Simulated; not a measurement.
# SiGeH6 (singlet): wB97M-V, B2PLYP, RKS PBE0 over a scan of the distance Ge1–H5 along a hydrogen transfer, cc-pVDZ, part 3 of 3

Gaussian basis; cc-pVDZ, all electrons in the functionals, frozen cores in the correlation of double hybrids and RPA. The steps go on from the part before.

**24. RKS PBE0, 1.698 Å**

File in.yaml:

```yaml
crystal:
  periodic: [false, false, false]
  atoms:
    - {symbol: Ge, position_ang: [-0.959505, 0.016507, 0.000000]}
    - {symbol: H, position_ang: [-1.470955, 1.463106, 0.000001]}
    - {symbol: H, position_ang: [-1.470955, -0.706793, 1.252791]}
    - {symbol: H, position_ang: [-1.470955, -0.706793, -1.252792]}
    - {symbol: H, position_ang: [0.738495, 0.016507, 0.000000]}
    - {symbol: Si, position_ang: [2.397495, 0.016507, 0.000000]}
    - {symbol: H, position_ang: [3.009675, -0.857778, 1.090012]}
    - {symbol: H, position_ang: [3.009675, -0.857777, -1.090013]}
basis:
  gaussian: {orbitals: cc-pVDZ}
hamiltonian: {xc: {name: PBE0}}
```

Started as:

```sh
dft run in.yaml --threads 1 --pin off --events-out ev --progress --plain --max-ram 2393MiB
```

Standard output, shortened:

```text
Functional definition: PBE0
  name "PBE0"
  cite "Adamo & Barone, J. Chem. Phys. 110, 6158 (1999) doi:10.1063/1.478522"
  cite "Perdew, Burke & Ernzerhof, Phys. Rev. Lett. 77, 3865 (1996) doi:10.1103/PhysRevLett.77.3865"
  parent pbe
[...]
767 factors; integrals over basis functions are off by at most 1.2e-3 eV
[...]
mean field -64478.85722292 eV, -2369.5542976032 hartree, gradient 1.3e-5 eV, S^2 0.000000; 0 other end points of the search recorded, 0 dependent functions left out
reference -64478.85725261 eV, -2369.5542986943 hartree; 26, 26 occupied and 49, 49 virtual orbitals, 767 factors
Total energy: -64478.85725261 eV, -2369.5542986943 hartree
```

Wall time 2.6 s (1 thread of AMD EPYC 7R43, shared host).

From 1.534 Å: +6.2 kJ/mol.

**25. RKS PBE0, 1.753 Å**

File in.yaml:

```yaml
crystal:
  periodic: [false, false, false]
  atoms:
    - {symbol: Ge, position_ang: [-0.960024, 0.016507, 0.000000]}
    - {symbol: H, position_ang: [-1.471474, 1.463106, 0.000001]}
    - {symbol: H, position_ang: [-1.471474, -0.706793, 1.252791]}
    - {symbol: H, position_ang: [-1.471474, -0.706793, -1.252792]}
    - {symbol: H, position_ang: [0.792976, 0.016507, 0.000000]}
    - {symbol: Si, position_ang: [2.396976, 0.016507, 0.000000]}
    - {symbol: H, position_ang: [3.009156, -0.857778, 1.090012]}
    - {symbol: H, position_ang: [3.009156, -0.857777, -1.090013]}
basis:
  gaussian: {orbitals: cc-pVDZ}
hamiltonian: {xc: {name: PBE0}}
```

Same command.

Standard output, shortened:

```text
Functional definition: PBE0
  name "PBE0"
  cite "Adamo & Barone, J. Chem. Phys. 110, 6158 (1999) doi:10.1063/1.478522"
  cite "Perdew, Burke & Ernzerhof, Phys. Rev. Lett. 77, 3865 (1996) doi:10.1103/PhysRevLett.77.3865"
  parent pbe
[...]
767 factors; integrals over basis functions are off by at most 1.2e-3 eV
[...]
mean field -64478.77136407 eV, -2369.5511423485 hartree, gradient 1.5e-5 eV, S^2 0.000000; 0 other end points of the search recorded, 0 dependent functions left out
reference -64478.77139375 eV, -2369.5511434392 hartree; 26, 26 occupied and 49, 49 virtual orbitals, 767 factors
Total energy: -64478.77139375 eV, -2369.5511434392 hartree
```

Wall time 2.6 s (1 thread of AMD EPYC 7R43, shared host).

From 1.534 Å: +14.4 kJ/mol.

**26. RKS PBE0, 1.808 Å**

File in.yaml:

```yaml
crystal:
  periodic: [false, false, false]
  atoms:
    - {symbol: Ge, position_ang: [-0.960543, 0.016507, 0.000000]}
    - {symbol: H, position_ang: [-1.471993, 1.463106, 0.000001]}
    - {symbol: H, position_ang: [-1.471993, -0.706793, 1.252791]}
    - {symbol: H, position_ang: [-1.471993, -0.706793, -1.252792]}
    - {symbol: H, position_ang: [0.847457, 0.016507, 0.000000]}
    - {symbol: Si, position_ang: [2.396457, 0.016507, 0.000000]}
    - {symbol: H, position_ang: [3.008637, -0.857778, 1.090012]}
    - {symbol: H, position_ang: [3.008637, -0.857777, -1.090013]}
basis:
  gaussian: {orbitals: cc-pVDZ}
hamiltonian: {xc: {name: PBE0}}
```

Same command.

Standard output, shortened:

```text
Functional definition: PBE0
  name "PBE0"
  cite "Adamo & Barone, J. Chem. Phys. 110, 6158 (1999) doi:10.1063/1.478522"
  cite "Perdew, Burke & Ernzerhof, Phys. Rev. Lett. 77, 3865 (1996) doi:10.1103/PhysRevLett.77.3865"
  parent pbe
[...]
767 factors; integrals over basis functions are off by at most 1.2e-3 eV
[...]
mean field -64478.65451476 eV, -2369.5468482158 hartree, gradient 1.7e-5 eV, S^2 0.000000; 0 other end points of the search recorded, 0 dependent functions left out
reference -64478.65454444 eV, -2369.5468493063 hartree; 26, 26 occupied and 49, 49 virtual orbitals, 767 factors
Total energy: -64478.65454444 eV, -2369.5468493063 hartree
```

Wall time 2.1 s (1 thread of AMD EPYC 7R43, shared host).

From 1.534 Å: +25.7 kJ/mol.

**27. RKS PBE0, 1.862 Å**

File in.yaml:

```yaml
crystal:
  periodic: [false, false, false]
  atoms:
    - {symbol: Ge, position_ang: [-0.961053, 0.016507, 0.000000]}
    - {symbol: H, position_ang: [-1.472503, 1.463106, 0.000001]}
    - {symbol: H, position_ang: [-1.472503, -0.706793, 1.252791]}
    - {symbol: H, position_ang: [-1.472503, -0.706793, -1.252792]}
    - {symbol: H, position_ang: [0.900947, 0.016507, 0.000000]}
    - {symbol: Si, position_ang: [2.395947, 0.016507, 0.000000]}
    - {symbol: H, position_ang: [3.008127, -0.857778, 1.090012]}
    - {symbol: H, position_ang: [3.008127, -0.857777, -1.090013]}
basis:
  gaussian: {orbitals: cc-pVDZ}
hamiltonian: {xc: {name: PBE0}}
```

Same command.

Standard output, shortened:

```text
Functional definition: PBE0
  name "PBE0"
  cite "Adamo & Barone, J. Chem. Phys. 110, 6158 (1999) doi:10.1063/1.478522"
  cite "Perdew, Burke & Ernzerhof, Phys. Rev. Lett. 77, 3865 (1996) doi:10.1103/PhysRevLett.77.3865"
  parent pbe
[...]
766 factors; integrals over basis functions are off by at most 1.2e-3 eV
[...]
mean field -64478.50553029 eV, -2369.5413731373 hartree, gradient 2.1e-5 eV, S^2 0.000000; 0 other end points of the search recorded, 0 dependent functions left out
reference -64478.50555996 eV, -2369.5413742278 hartree; 26, 26 occupied and 49, 49 virtual orbitals, 766 factors
Total energy: -64478.50555996 eV, -2369.5413742278 hartree
```

Wall time 2.4 s (1 thread of AMD EPYC 7R43, shared host).

From 1.534 Å: +40.1 kJ/mol.

**28. RKS PBE0, 1.917 Å**

File in.yaml:

```yaml
crystal:
  periodic: [false, false, false]
  atoms:
    - {symbol: Ge, position_ang: [-0.961572, 0.016507, 0.000000]}
    - {symbol: H, position_ang: [-1.473022, 1.463106, 0.000001]}
    - {symbol: H, position_ang: [-1.473022, -0.706793, 1.252791]}
    - {symbol: H, position_ang: [-1.473022, -0.706793, -1.252792]}
    - {symbol: H, position_ang: [0.955428, 0.016507, 0.000000]}
    - {symbol: Si, position_ang: [2.395428, 0.016507, 0.000000]}
    - {symbol: H, position_ang: [3.007608, -0.857778, 1.090012]}
    - {symbol: H, position_ang: [3.007608, -0.857777, -1.090013]}
basis:
  gaussian: {orbitals: cc-pVDZ}
hamiltonian: {xc: {name: PBE0}}
```

Same command.

Standard output, shortened:

```text
Functional definition: PBE0
  name "PBE0"
  cite "Adamo & Barone, J. Chem. Phys. 110, 6158 (1999) doi:10.1063/1.478522"
  cite "Perdew, Burke & Ernzerhof, Phys. Rev. Lett. 77, 3865 (1996) doi:10.1103/PhysRevLett.77.3865"
  parent pbe
[...]
766 factors; integrals over basis functions are off by at most 1.3e-3 eV
[...]
mean field -64478.31118482 eV, -2369.5342310732 hartree, gradient 2.8e-5 eV, S^2 0.000000; 0 other end points of the search recorded, 0 dependent functions left out
reference -64478.31121449 eV, -2369.5342321636 hartree; 26, 26 occupied and 49, 49 virtual orbitals, 766 factors
Total energy: -64478.31121449 eV, -2369.5342321636 hartree
```

It took 2.4 s on 1 thread of AMD EPYC 7R43, shared host.

From 1.534 Å: +58.8 kJ/mol.

**29. The comparison**

No level is safe as a reference over these points; UCCSD(T) serves as a yardstick only. It comes from earlier runs at the same points. Energies in kJ/mol, counted from 1.534 Å; blanks weren't run or aren't comparable.

```csv
level,1.427 Å,1.534 Å,1.589 Å,1.644 Å,1.698 Å,1.753 Å,1.808 Å,1.862 Å,1.917 Å
UCCSD(T),14.0,0.0,0.2,3.9,12.2,22.3,35.0,49.7,67.0
wB97M-V,11.9,0.0,1.5,6.7,14.9,26.1,40.1,56.2,73.4
B2PLYP,15.0,0.0,-0.4,2.7,9.4,20.8,33.8,47.9,64.0
RKS PBE0,17.1,0.0,-1.4,0.9,6.2,14.4,25.7,40.1,58.8
```

Largest miss and mean time a point (UCCSD(T) took 26 s a point; shared hosts):

```csv
level,largest miss (kJ/mol),where,time a point
wB97M-V,+6.5,1.862 Å,24 s
B2PLYP,-3.0,1.917 Å,9.6 s
RKS PBE0,-9.6,1.862 Å,2.4 s
```

**30. What came out**

The summary covers parts 1 to 3.

```
                  quantity                  value
span of the UCCSD(T) curve            67.0 kJ/mol
     largest miss, wB97M-V  +6.5 kJ/mol (1.862 Å)
      largest miss, B2PLYP  -3.0 kJ/mol (1.917 Å)
    largest miss, RKS PBE0  -9.6 kJ/mol (1.862 Å)
```

Of the functionals, B2PLYP keep the smallest largest miss at the points compared (at most 3.0 kJ/mol) and RKS PBE0 strays most (9.6 kJ/mol, at 1.862 Å). wB97M-V, B2PLYP clearly break the spin symmetry at some points (⟨S²⟩ up to 0.57 above the pure value), so energy there is bought with a mixed spin. Functionals and the yardstick converge differently with the basis, so part of each miss in cc-pVDZ is the basis. The yardstick itself may be off where one determinant is a poor start.
